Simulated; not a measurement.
# Sr: element swaps in one structure, part 2 of 3

Aim: put other elements on the sites of Sr (Sr → Be; Sr → Cd), relax each crystal within the symmetry of the start, and see how size, gap and stability follow.

DFT r2SCAN, scalar-relativistic, plane waves, PAW.

## Step 7: Quick check of gap, pressure and forces (Cd)


Contents of input.yaml:

```yaml
crystal:
  lattice:
    - [-1.9473777128, 1.9473777128, 1.9473777128]
    - [1.9473777128, -1.9473777128, 1.9473777128]
    - [1.9473777128, 1.9473777128, -1.9473777128]
  atoms:
    - { symbol: Cd, position: [0.0, 0.0, 0.0] }
basis:
  ecutwfc: 500
kpoints:
  mp_grid: { grid: [6, 6, 6] }
hamiltonian:
  xc: r2scan
scf:
  occupations: { method: gaussian, width: 0.1 }
output:
  forces: true
  stress: true
  eigenvalues: true
```

Launch:

```console
> dft run input.yaml --threads 1 --pin off --max-ram 1331MiB --backend cpu --events-out ev --progress --plain --runs-dir out
```

Output, cut to the lines that bear on the results:

```text
[...]
SCF converged after 6 iterations
Free energy (F): -8267.932978 eV
[...]
E sigma→0 (E₀):  -8267.931962 eV
Entropy (-TS):   -0.002034 eV (-2.034 meV/atom)
Fermi energy:    9.415459 eV
[...]
--- Forces (eV/Å), atoms counted from 1 ---
  atom   1  Cd    -0.00000000     0.00000000    -0.00000000
[...]
--- Stress (GPa, compression-positive) ---
       -5.619870       0.000000       0.000000
       -0.000000      -5.619870      -0.000000
       -0.000000      -0.000000      -5.619870
  P = ⅓ Tr σ = -5.6199 GPa (-56.199 kbar)
--- Band table (eV; the first three rows and the last of 16) ---
  k-point 0: bands = ["-95.9995", "-56.1328", "-56.1328", "-56.1328", "0.4728", "0.4728", "0.4728", "0.8252", "0.8252", "2.4933", "22.6827", "22.6827", "22.6827", "23.8623"]
[...]
```

Run time: 2.6 s. Hardware: 1 thread of Arm Neoverse N1, shared host; peak memory 0.32 GiB.

From the probe: pressure -5.6 GPa, largest force 0.00 eV/Å, gap on this mesh none (metal). The gap decides the next run's mesh: 16×16×16 points.

## Step 8: Full relaxation (Cd)

input.yaml: that of step 7 with these lines changed.

```diff
@@ -10,3 +10,3 @@
 kpoints:
-  mp_grid: { grid: [6, 6, 6] }
+  mp_grid: { grid: [16, 16, 16] }
 hamiltonian:
@@ -19 +19,6 @@
   eigenvalues: true
+relax:
+  adjacent_minimum: "off"
+  f_tol: 0.01
+  max_steps: 60
+  cell: { stress_tol: 0.1 }
```

Launch:

```console
> dft run input.yaml --threads 1 --pin off --max-ram 1331MiB --backend cpu --events-out ev --progress --plain --runs-dir out
```

Output:

```text
Warning: RAYON_NUM_THREADS=1 ignored (pool sized by the plan → 1); use --threads N
[... 2 set-up lines as earlier in the session ...]
Pseudopotential: Cd, paw, valence charge 20, recommended cutoff 500 eV (meta_gga), Cd.paw
[... 6 set-up lines as earlier in the session ...]
Crystal: 1 atoms, lattice volume = 29.540 Å³
Basis set: ecut = 500 eV, 767 PW (Γ), exchange–correlation on 100×100×100 points (64 copies of the dense FFT grid, shifted against one another)
Bands: 14, of which v1, the nominal top of the filled ones, is band 10 counted from 1 (9 counted from 0)
[... 1 set-up line as earlier in the session ...]
Space group: Im-3m (ITA 229), of the structure as read, at distance tolerance 3.1e-5 Å
k-points: 145 of 4096
Non-local potential: Cd, projectors of the file, l = 0: 3, l = 1: 2, l = 2: 2, l = 3: 1
[... 1 set-up line as earlier in the session ...]
PAW frozen core: Cd, regenerated for the run's functional (the file was generated under x = pbe(κ = 0.804, μ = 0.2195149727645171), c = pbe(β = 0.06672455060314922))
PAW one-centre angular grid: Cd, 590 points (default); XC on 160 Gauss nodes
[... 3 set-up lines as earlier in the session ...]
SCF iter   1: F=—  HF=-8267.910918 eV  |F-HF|=—  |Δ(HF+E_count)|=         —  Δρ=5.36e-3  dr2=6.88e-3  dr2_τ=3.36e-3  ethr=1.77e-3  ⟨swp⟩=5.3  Hψ=10286  notcnv=0
preconditioner: auto → Kerker (q_TF=auto, 2.557 Å⁻¹)  [metal: Δε(μ)=0.021 eV  Ē_g=15.432 eV  σ=0.100 eV  W_gap=0.12  n_scr=12 (ndim 8)  ℏωp=23.7 eV  f_vac=0.000  D(μ)=0.42/eV (n_scr^D=0)]
SCF iter   2: F=—  HF=-8267.911432 eV  |F-HF|=—  |Δ(HF+E_count)|=   5.14e-4  Δρ=3.11e-3  dr2=2.05e-3  dr2_τ=2.15e-4  ethr=3.44e-5  ⟨swp⟩=1.9  Hψ=3855  notcnv=0  defer=9
SCF iter   3: F=—  HF=-8267.911061 eV  |F-HF|=—  |Δ(HF+E_count)|=   3.71e-4  Δρ=4.84e-4  dr2=9.20e-5  dr2_τ=1.39e-6  ethr=1.03e-5  ⟨swp⟩=2.5  Hψ=2645  notcnv=0  defer=9
SCF iter   4: F=—  HF=-8267.911047 eV  |F-HF|=—  |Δ(HF+E_count)|=   1.33e-5  Δρ=2.46e-4  dr2=1.16e-5  dr2_τ=8.26e-7  ethr=4.60e-7  ⟨swp⟩=2.0  Hψ=2806  notcnv=0  defer=9
SCF iter   5: F=—  HF=-8267.911065 eV  |F-HF|=—  |Δ(HF+E_count)|=   1.81e-5  Δρ=7.58e-5  dr2=1.05e-6  dr2_τ=7.58e-8  ethr=5.79e-8  ⟨swp⟩=2.1  Hψ=3491  notcnv=0  defer=9
SCF iter   6: F=-8267.911068 eV  HF=-8267.911067 eV  |F-HF|=2.65e-7  |Δ(HF+E_count)|=   1.94e-6  Δρ=1.73e-5  dr2=9.32e-8  dr2_τ=6.23e-9  ethr=5.00e-10  ⟨swp⟩=3.7  Hψ=9367  notcnv=0
SCF 1 converged in 6 iterations: F = -8267.911068 eV  dr2 = 9.32e-8
relax step   1: F+E_penalty+E_count = -8267.91106766 eV  Δ(F+E_penalty+E_count) = +0.000e0 eV  max|allowed force component| = 0.000e0 eV/Å  Δτ_max = 0.0000 Å  P = -5.146 GPa  Ω = 29.540 Å³  (6 SCF iters, dr2 threshold 1.00e-7 eV, accepted)
Crystal: 1 atoms, lattice volume = 26.292 Å³
Basis set: ecut = 500 eV, 675 PW (Γ), exchange–correlation on 100×100×100 points (64 copies of the dense FFT grid, shifted against one another)
[... 2 set-up lines as earlier in the session ...]
iter 1 solved again at ethr=2.81e-5 eV; its pass at ethr=3.10e-3 eV (dr2=5.63e-3 eV) is discarded
SCF iter   1: F=—  HF=-8267.551931 eV  |F-HF|=—  |Δ(HF+E_count)|=         —  Δρ=4.59e-3  dr2=5.98e-3  dr2_τ=3.07e-1  ethr=2.81e-5  ⟨swp⟩=1.0  Hψ=13965  notcnv=0
preconditioner: auto → Kerker (q_TF=auto, 2.607 Å⁻¹)  [metal: Δε(μ)=0.057 eV  Ē_g=16.185 eV  σ=0.100 eV  W_gap=0.29  n_scr=12 (ndim 8)  ℏωp=25.1 eV  f_vac=0.000  D(μ)=0.43/eV (n_scr^D=0)]
SCF iter   2: F=—  HF=-8268.015258 eV  |F-HF|=—  |Δ(HF+E_count)|=   4.63e-1  Δρ=2.01e-3  dr2=1.22e-3  dr2_τ=5.75e-5  ethr=2.81e-5  ⟨swp⟩=3.0  Hψ=4703  notcnv=0
SCF iter   3: F=—  HF=-8268.016479 eV  |F-HF|=—  |Δ(HF+E_count)|=   1.22e-3  Δρ=1.36e-3  dr2=5.50e-4  dr2_τ=2.93e-5  ethr=6.09e-6  ⟨swp⟩=2.4  Hψ=3607  notcnv=0
SCF iter   4: F=—  HF=-8268.017341 eV  |F-HF|=—  |Δ(HF+E_count)|=   8.61e-4  Δρ=3.00e-4  dr2=1.44e-5  dr2_τ=4.71e-7  ethr=2.75e-6  ⟨swp⟩=2.0  Hψ=2904  notcnv=0
SCF iter   5: F=—  HF=-8268.017414 eV  |F-HF|=—  |Δ(HF+E_count)|=   7.33e-5  Δρ=9.49e-5  dr2=1.85e-6  dr2_τ=1.74e-7  ethr=7.18e-8  ⟨swp⟩=2.0  Hψ=2904  notcnv=0
SCF iter   6: F=-8268.017424 eV  HF=-8268.017424 eV  |F-HF|=1.55e-7  |Δ(HF+E_count)|=   1.04e-5  Δρ=1.87e-5  dr2=5.00e-8  dr2_τ=4.14e-9  ethr=5.00e-10  ⟨swp⟩=4.4  Hψ=12236  notcnv=0
SCF 2 converged in 6 iterations: F = -8268.017424 eV  dr2 = 5.00e-8
relax step   2: F+E_penalty+E_count = -8268.01742449 eV  Δ(F+E_penalty+E_count) = -1.064e-1 eV  max|allowed force component| = 0.000e0 eV/Å  Δτ_max = 0.0000 Å  P = -4.951 GPa  Ω = 26.292 Å³  energy of the carried Pulay correction = +1.490e-3 eV  (6 SCF iters, dr2 threshold 1.00e-7 eV, accepted)
Crystal: 1 atoms, lattice volume = 22.493 Å³
Basis set: ecut = 500 eV, 603 PW (Γ), exchange–correlation on 100×100×100 points (64 copies of the dense FFT grid, shifted against one another)
iter 1 solved again at ethr=4.47e-5 eV; its pass at ethr=3.10e-3 eV (dr2=8.93e-3 eV) is discarded
SCF iter   1: F=—  HF=-8267.442235 eV  |F-HF|=—  |Δ(HF+E_count)|=         —  Δρ=6.42e-3  dr2=9.19e-3  dr2_τ=5.45e-1  ethr=4.47e-5  ⟨swp⟩=1.0  Hψ=14033  notcnv=0
preconditioner: auto → none  [insulator: Δε(μ)=0.134 eV  Ē_g=17.300 eV  σ=0.100 eV  W_gap=0.65  n_scr=12 (ndim 8)  ℏωp=27.1 eV  f_vac=0.000  D(μ)=0.18/eV (n_scr^D=0)  ε∞_Penn≈3.5]
SCF iter   2: F=—  HF=-8268.097786 eV  |F-HF|=—  |Δ(HF+E_count)|=   6.56e-1  Δρ=2.82e-3  dr2=8.99e-4  dr2_τ=6.40e-5  ethr=4.47e-5  ⟨swp⟩=3.0  Hψ=4628  notcnv=0
SCF iter   3: F=—  HF=-8268.098711 eV  |F-HF|=—  |Δ(HF+E_count)|=   9.24e-4  Δρ=1.24e-3  dr2=2.14e-4  dr2_τ=2.91e-5  ethr=4.49e-6  ⟨swp⟩=2.9  Hψ=4377  notcnv=0
SCF iter   4: F=—  HF=-8268.099316 eV  |F-HF|=—  |Δ(HF+E_count)|=   6.06e-4  Δρ=8.85e-5  dr2=9.67e-7  dr2_τ=4.98e-6  ethr=1.07e-6  ⟨swp⟩=2.0  Hψ=3482  notcnv=0
SCF iter   5: F=—  HF=-8268.099326 eV  |F-HF|=—  |Δ(HF+E_count)|=   9.58e-6  Δρ=3.78e-5  dr2=1.21e-7  dr2_τ=6.31e-9  ethr=5.00e-10  ⟨swp⟩=7.1  Hψ=11570  notcnv=0
SCF iter   6: F=-8268.099326 eV  HF=-8268.099326 eV  |F-HF|=3.33e-8  |Δ(HF+E_count)|=   3.99e-7  Δρ=7.13e-6  dr2=4.94e-9  dr2_τ=1.71e-9  ethr=5.00e-10  ⟨swp⟩=5.3  Hψ=8915  notcnv=0
SCF 3 converged in 6 iterations: F = -8268.099326 eV  dr2 = 4.94e-9
relax step   3: F+E_penalty+E_count = -8268.09932646 eV  Δ(F+E_penalty+E_count) = -8.190e-2 eV  max|allowed force component| = 0.000e0 eV/Å  Δτ_max = 0.0000 Å  P = -0.776 GPa  Ω = 22.493 Å³  energy of the carried Pulay correction = +3.469e-3 eV  (6 SCF iters, dr2 threshold 1.00e-7 eV, accepted)
Crystal: 1 atoms, lattice volume = 21.906 Å³
Basis set: ecut = 500 eV, 555 PW (Γ), exchange–correlation on 100×100×100 points (64 copies of the dense FFT grid, shifted against one another)
iter 1 solved again at ethr=4.08e-6 eV; its pass at ethr=3.10e-3 eV (dr2=8.16e-4 eV) is discarded
SCF iter   1: F=—  HF=-8268.075527 eV  |F-HF|=—  |Δ(HF+E_count)|=         —  Δρ=2.02e-3  dr2=8.15e-4  dr2_τ=1.67e-2  ethr=4.08e-6  ⟨swp⟩=1.2  Hψ=13443  notcnv=0
preconditioner: auto → none  [insulator: Δε(μ)=0.169 eV  Ē_g=17.380 eV  σ=0.100 eV  W_gap=0.72  n_scr=12 (ndim 8)  ℏωp=27.5 eV  f_vac=0.000  D(μ)=0.20/eV (n_scr^D=0)  ε∞_Penn≈3.5]
SCF iter   2: F=—  HF=-8268.100302 eV  |F-HF|=—  |Δ(HF+E_count)|=   2.48e-2  Δρ=1.39e-3  dr2=2.76e-4  dr2_τ=9.54e-6  ethr=4.07e-6  ⟨swp⟩=2.0  Hψ=4049  notcnv=0
SCF iter   3: F=—  HF=-8268.100212 eV  |F-HF|=—  |Δ(HF+E_count)|=   8.97e-5  Δρ=4.34e-4  dr2=2.15e-5  dr2_τ=1.28e-6  ethr=1.38e-6  ⟨swp⟩=2.2  Hψ=2977  notcnv=0
SCF iter   4: F=—  HF=-8268.100236 eV  |F-HF|=—  |Δ(HF+E_count)|=   2.37e-5  Δρ=2.49e-4  dr2=1.09e-5  dr2_τ=1.35e-7  ethr=1.08e-7  ⟨swp⟩=2.0  Hψ=3482  notcnv=0
SCF iter   5: F=—  HF=-8268.100233 eV  |F-HF|=—  |Δ(HF+E_count)|=   2.76e-6  Δρ=9.92e-5  dr2=1.72e-6  dr2_τ=4.25e-8  ethr=5.46e-8  ⟨swp⟩=2.4  Hψ=2920  notcnv=0
SCF iter   6: F=—  HF=-8268.100232 eV  |F-HF|=—  |Δ(HF+E_count)|=   4.97e-7  Δρ=3.20e-5  dr2=1.72e-7  dr2_τ=3.91e-9  ethr=8.58e-9  ⟨swp⟩=2.2  Hψ=2805  notcnv=0
SCF iter   7: F=-8268.100232 eV  HF=-8268.100232 eV  |F-HF|=1.35e-8  |Δ(HF+E_count)|=   4.41e-8  Δρ=1.10e-5  dr2=1.96e-8  dr2_τ=3.85e-10  ethr=5.00e-10  ⟨swp⟩=4.3  Hψ=6959  notcnv=0
SCF 4 converged in 7 iterations: F = -8268.100232 eV  dr2 = 1.96e-8
relax step   4: F+E_penalty+E_count = -8268.10023227 eV  Δ(F+E_penalty+E_count) = -9.058e-4 eV  max|allowed force component| = 0.000e0 eV/Å  Δτ_max = 0.0000 Å  P = +0.503 GPa  Ω = 21.906 Å³  energy of the carried Pulay correction = +3.801e-3 eV  (7 SCF iters, dr2 threshold 1.00e-7 eV, accepted)
Crystal: 1 atoms, lattice volume = 22.119 Å³
iter 1 solved again at ethr=4.30e-7 eV; its pass at ethr=3.10e-3 eV (dr2=8.61e-5 eV) is discarded
SCF iter   1: F=—  HF=-8268.097178 eV  |F-HF|=—  |Δ(HF+E_count)|=         —  Δρ=8.02e-4  dr2=1.30e-4  dr2_τ=2.28e-3  ethr=4.30e-7  ⟨swp⟩=2.0  Hψ=13258  notcnv=0
preconditioner: auto → none  [insulator: Δε(μ)=0.147 eV  Ē_g=17.288 eV  σ=0.100 eV  W_gap=0.62  n_scr=12 (ndim 8)  ℏωp=27.4 eV  f_vac=0.000  D(μ)=0.20/eV (n_scr^D=0)  ε∞_Penn≈3.5]
SCF iter   2: F=—  HF=-8268.100464 eV  |F-HF|=—  |Δ(HF+E_count)|=   3.29e-3  Δρ=5.95e-4  dr2=5.20e-5  dr2_τ=1.87e-6  ethr=4.30e-7  ⟨swp⟩=2.0  Hψ=3482  notcnv=0
SCF iter   3: F=—  HF=-8268.100447 eV  |F-HF|=—  |Δ(HF+E_count)|=   1.63e-5  Δρ=1.89e-4  dr2=4.32e-6  dr2_τ=2.24e-7  ethr=2.60e-7  ⟨swp⟩=2.0  Hψ=2742  notcnv=0
SCF iter   4: F=—  HF=-8268.100450 eV  |F-HF|=—  |Δ(HF+E_count)|=   2.51e-6  Δρ=1.16e-4  dr2=2.39e-6  dr2_τ=4.18e-8  ethr=2.16e-8  ⟨swp⟩=2.0  Hψ=3481  notcnv=0
SCF iter   5: F=—  HF=-8268.100449 eV  |F-HF|=—  |Δ(HF+E_count)|=   6.28e-7  Δρ=5.04e-5  dr2=4.52e-7  dr2_τ=1.19e-8  ethr=1.20e-8  ⟨swp⟩=2.1  Hψ=2827  notcnv=0
SCF iter   6: F=-8268.100449 eV  HF=-8268.100449 eV  |F-HF|=4.15e-8  |Δ(HF+E_count)|=   1.31e-7  Δρ=1.73e-5  dr2=5.16e-8  dr2_τ=1.17e-9  ethr=5.00e-10  ⟨swp⟩=2.7  Hψ=7317  notcnv=0
SCF 5 converged in 6 iterations: F = -8268.100449 eV  dr2 = 5.16e-8
relax step   5: F+E_penalty+E_count = -8268.10044917 eV  Δ(F+E_penalty+E_count) = -2.169e-4 eV  max|allowed force component| = 0.000e0 eV/Å  Δτ_max = 0.0000 Å  P = +0.011 GPa  Ω = 22.119 Å³  energy of the carried Pulay correction = +3.680e-3 eV  (6 SCF iters, dr2 threshold 1.00e-7 eV, accepted)
Basis set: ecut = 500 eV, 555 PW (Γ), exchange–correlation on 96×96×96 points (64 copies of the dense FFT grid, shifted against one another)
[... 1 set-up line as earlier in the session ...]
iter 1 solved again at ethr=2.70e-8 eV; its pass at ethr=3.10e-3 eV (dr2=5.39e-6 eV) is discarded
SCF iter   1: F=—  HF=-8268.098235 eV  |F-HF|=—  |Δ(HF+E_count)|=         —  Δρ=5.03e-4  dr2=4.96e-6  dr2_τ=1.09e-4  ethr=2.70e-8  ⟨swp⟩=3.1  Hψ=15298  notcnv=0
preconditioner: auto → none  [insulator: Δε(μ)=0.147 eV  Ē_g=17.292 eV  σ=0.100 eV  W_gap=0.62  n_scr=12 (ndim 8)  ℏωp=27.4 eV  f_vac=0.000  D(μ)=0.20/eV (n_scr^D=0)  ε∞_Penn≈3.5]
SCF iter   2: F=—  HF=-8268.098262 eV  |F-HF|=—  |Δ(HF+E_count)|=   2.75e-5  Δρ=2.52e-4  dr2=1.40e-6  dr2_τ=7.10e-7  ethr=2.48e-8  ⟨swp⟩=2.0  Hψ=3449  notcnv=0
SCF iter   3: F=—  HF=-8268.098267 eV  |F-HF|=—  |Δ(HF+E_count)|=   4.11e-6  Δρ=6.33e-5  dr2=6.13e-7  dr2_τ=2.35e-8  ethr=7.00e-9  ⟨swp⟩=2.0  Hψ=3475  notcnv=0
SCF iter   4: F=—  HF=-8268.098266 eV  |F-HF|=—  |Δ(HF+E_count)|=   2.24e-7  Δρ=5.93e-6  dr2=4.43e-9  dr2_τ=1.08e-9  ethr=3.07e-9  ⟨swp⟩=2.8  Hψ=3894  notcnv=0
SCF iter   5: F=—  HF=-8268.098266 eV  |F-HF|=—  |Δ(HF+E_count)|=   9.23e-9  Δρ=1.56e-6  dr2=1.68e-10  dr2_τ=1.99e-10  ethr=2.21e-11  ⟨swp⟩=2.0  Hψ=3442  notcnv=0
SCF iter   6: F=-8268.098266 eV  HF=-8268.098266 eV  |F-HF|=1.27e-11  |Δ(HF+E_count)|=  6.35e-10  Δρ=2.17e-7  dr2=3.32e-12  dr2_τ=1.18e-12  ethr=1.00e-12  ⟨swp⟩=4.1  Hψ=6377  notcnv=0
SCF 6 converged in 6 iterations: F = -8268.098266 eV  dr2 = 3.32e-12
relax step   6: F+E_penalty+E_count = -8268.09826637 eV  Δ(F+E_penalty+E_count) = +2.183e-3 eV  max|allowed force component| = 0.000e0 eV/Å  Δτ_max = 0.0000 Å  P = -0.033 GPa  Ω = 22.119 Å³  stress off target by 3.30e-2 GPa  SCF on the basis re-selected at this cell (its energy is not comparable with the rows above)  (6 SCF iters)
basis re-selected at this cell: Δ(F+E_penalty+E_count) = +2.183e-3 eV, ΔP = -0.044 GPa vs the last step (what re-selecting the basis moved, of the pressure what is left beyond the Pulay correction that the steps carried, after the strain that the cell walked since its last selection, with what the two solves' SCF thresholds leave and, on support functions, any second-order correction that the steps lacked; it is no measure of the basis error at this ecutwfc). The dense FFT grid was sized anew with the basis: this SCF ran on 24×24×24 points, the steps before it on 25×25×25, so part of this shift can come from that change (see relax.cell in the input reference). This SCF's stress stands 3.30e-2 GPa from its target on what of the cell is left free (relax.cell.stress_tol is 1.00e-1 GPa) and its largest allowed force component is 0.00e0 eV/Å (relax.f_tol is 1.00e-2 eV/Å): within both
SCF converged after 6 iterations
Free energy (F): -8268.098266 eV
Harris-Foulkes:  -8268.098266 eV  (|F-HF|=1.27e-11)
Internal energy: -8268.097262 eV  (E = F + TS)
E sigma→0 (E₀):  -8268.097764 eV
Entropy (-TS):   -0.001005 eV (-1.005 meV/atom)
Fermi energy:    14.305659 eV
--- Per-component energies (eV) ---
  E_band       = -426.046132
  E_kinetic    = 505.518439
  E_local      = -2962.111581  (includes V_loc(G=0)·N_el)
  E_nonlocal   = 32.893960
  E_hartree    = 1392.948964
  E_xc         = -168.746066
  E_vxc        = -246.887904  (∫ρ·V_xc dr)
  E_paw        = -4104.634384  (= ΣΔE_a)
  E_vpaw       = -558.983307  (= ΣTr[D̂ρ^β])
  E_aug_tail   = 0.000006  (compensation charges beyond the density's cutoff)
  E_vtau       = 17.626337  (kinetic-family band-sum trace: ∫τ·v_τ [+ j·A + Jᵃ·Aᵃ] dr)
  E_ewald      = -2963.401829
  E_core_change = -0.564771  (= ΣΔE_core)
  E_smearing   = -0.001005  (= −TS)
  E_closure    = -0.000000  (closes the sum)
  Σ components = -8268.098266   (vs F -8268.098266, Δ=0.00e0)
--- Forces (eV/Å), atoms counted from 1 ---
  atom   1  Cd    -0.00000000    -0.00000000     0.00000000
  max |Σ_I F_I| component: 1.40e-31 eV/Å
--- Stress (GPa, compression-positive) ---
       -0.032964       0.000000      -0.000000
        0.000000      -0.032964       0.000000
       -0.000000       0.000000      -0.032964
  P = ⅓ Tr σ = -0.0330 GPa (-0.330 kbar)
--- Band table (eV; the first three rows and the last of 145) ---
  k-point 0: bands = ["-91.8107", "-51.9273", "-51.9273", "-51.9273", "4.4872", "4.4872", "4.4872", "5.1224", "5.1337", "5.1337", "29.5639", "29.5639", "29.5639", "31.2223"]
  k-point 1: bands = ["-91.8106", "-51.9287", "-51.9278", "-51.9273", "4.4743", "4.4911", "4.5243", "5.1172", "5.1341", "5.2365", "28.7313", "29.3860", "29.4781", "30.4240"]
  k-point 2: bands = ["-91.8103", "-51.9327", "-51.9294", "-51.9272", "4.4376", "4.4850", "4.6316", "5.0793", "5.1356", "5.5879", "26.4844", "28.5335", "29.1939", "29.2671"]
  k-point 144: bands = ["-91.8052", "-51.9567", "-51.9567", "-51.9567", "3.9840", "3.9840", "5.4630", "5.4630", "5.4630", "17.8071", "17.8071", "17.8071", "20.4224", "22.4580"]
--- Relaxed structure (5 steps of the walk, 5 accepted, 1 SCFs on fresh bases) ---
  F+E_penalty+E_count = -8268.09826637 eV   max|allowed force component| = 0.000e0 eV/Å   (the final SCF, on the basis selected at the relaxed cell)
  cell:  # Å, volume = 22.1194 Å³
    - [-1.7683619877318917, 1.7683619877318917, 1.7683619877318917]
    - [1.7683619877318917, -1.7683619877318917, 1.7683619877318917]
    - [1.7683619877318917, 1.7683619877318917, -1.7683619877318917]
  atoms:
    - { symbol: Cd, position: [0.0, 0.0, 0.0] }
```

Wall time 81 s (1 thread of Arm Neoverse N1, shared host); peak memory 0.43 GiB.

The steps of the relaxation:

| step | energy from step 1 (eV/cell) | largest force component (eV/Å) | pressure (GPa) | volume (Å³) |
| --- | --- | --- | --- | --- |
| 1 | 0.0000 | 0.0000 | -5.15 | 29.54 |
| 2 | -0.1064 | 0.0000 | -4.95 | 26.29 |
| 3 | -0.1883 | 0.0000 | -0.78 | 22.49 |
| 4 | -0.1892 | 0.0000 | 0.50 | 21.91 |
| 5 | -0.1894 | 0.0000 | 0.01 | 22.12 |
| 6 | -0.1872 | 0.0000 | -0.03 | 22.12 |

Step 1 is the start. Step 6 repeats the geometry before it on a plane-wave basis chosen anew for that cell, so its energy need not be comparable with the rows above.

Lengths and angles in the start's conventional setting:

|  | before | after | change |
| --- | --- | --- | --- |
| a (Å) | 3.895 | 3.537 | -9.2 % |
| b (Å) | 3.895 | 3.537 | -9.2 % |
| c (Å) | 3.895 | 3.537 | -9.2 % |
| volume (Å³/atom) | 29.54 | 22.12 | -25.1 % |
| shortest distance (Å) | 3.373 | 3.063 | -9.2 % |
| space group (0.01 Å) | Im-3m | Im-3m | same |

Forces and stress were held to the start's 48 operations: a distortion of lower symmetry was not tested.

## Step 9: Changed: occupations.method fermi_dirac, occupations.width 0.15

Contents of input.yaml:

```yaml
crystal:
  lattice:
    - [-1.7683619877, 1.7683619877, 1.7683619877]
    - [1.7683619877, -1.7683619877, 1.7683619877]
    - [1.7683619877, 1.7683619877, -1.7683619877]
  atoms:
    - { symbol: Cd, position: [0.0, 0.0, 0.0] }
basis:
  ecutwfc: 500
kpoints:
  mp_grid: { grid: [16, 16, 16] }
hamiltonian:
  xc: r2scan
scf:
  occupations: { method: fermi_dirac, width: 0.15 }
output:
  forces: true
  eigenvalues: true
  stress: true
```

Launch:

```console
> dft run input.yaml --threads 1 --pin off --max-ram 1331MiB --backend cpu --events-out ev --progress --plain --runs-dir out
```

Output, cut to the lines that bear on the results:

```text
Warning: RAYON_NUM_THREADS=1 ignored (pool sized by the plan → 1); use --threads N
[...]
[... 3 set-up lines as earlier in the session ...]
[...]
Crystal: 1 atoms, lattice volume = 22.119 Å³
Basis set: ecut = 500 eV, 555 PW (Γ), exchange–correlation on 96×96×96 points (64 copies of the dense FFT grid, shifted against one another)
[...]
--- Forces (eV/Å), atoms counted from 1 ---
  atom   1  Cd    -0.00000000    -0.00000000    -0.00000000
[...]
--- Stress (GPa, compression-positive) ---
       -0.035314      -0.000000      -0.000000
        0.000000      -0.035314       0.000000
        0.000000      -0.000000      -0.035314
  P = ⅓ Tr σ = -0.0353 GPa (-0.353 kbar)
--- Band table (eV; the first three rows and the last of 145) ---
  k-point 0: bands = ["-91.8129", "-51.9294", "-51.9294", "-51.9294", "4.4856", "4.4856", "4.4856", "5.1218", "5.1320", "5.1320", "29.5635", "29.5635", "29.5635", "31.2229"]
[...]
```

It took 8 s on 1 thread of Arm Neoverse N1, shared host; peak memory 0.37 GiB.

| run | ending | energy change | pressure (GPa) | gap (eV) | force (eV/Å) | cycles | time |
| --- | --- | --- | --- | --- | --- | --- | --- |
| step 8 | converged | 0 | 0.0 | 0.00 | 0.00 | - | 81 s |
| variant | converged | +1.3 meV/atom (σ→0) | 0.0 | 0.00 | 0.00 | 6 | 8 s |

Changing the smearing moves the energy by +1.3 meV/atom (σ→0 values).

(Continued in part 3 of 3.)
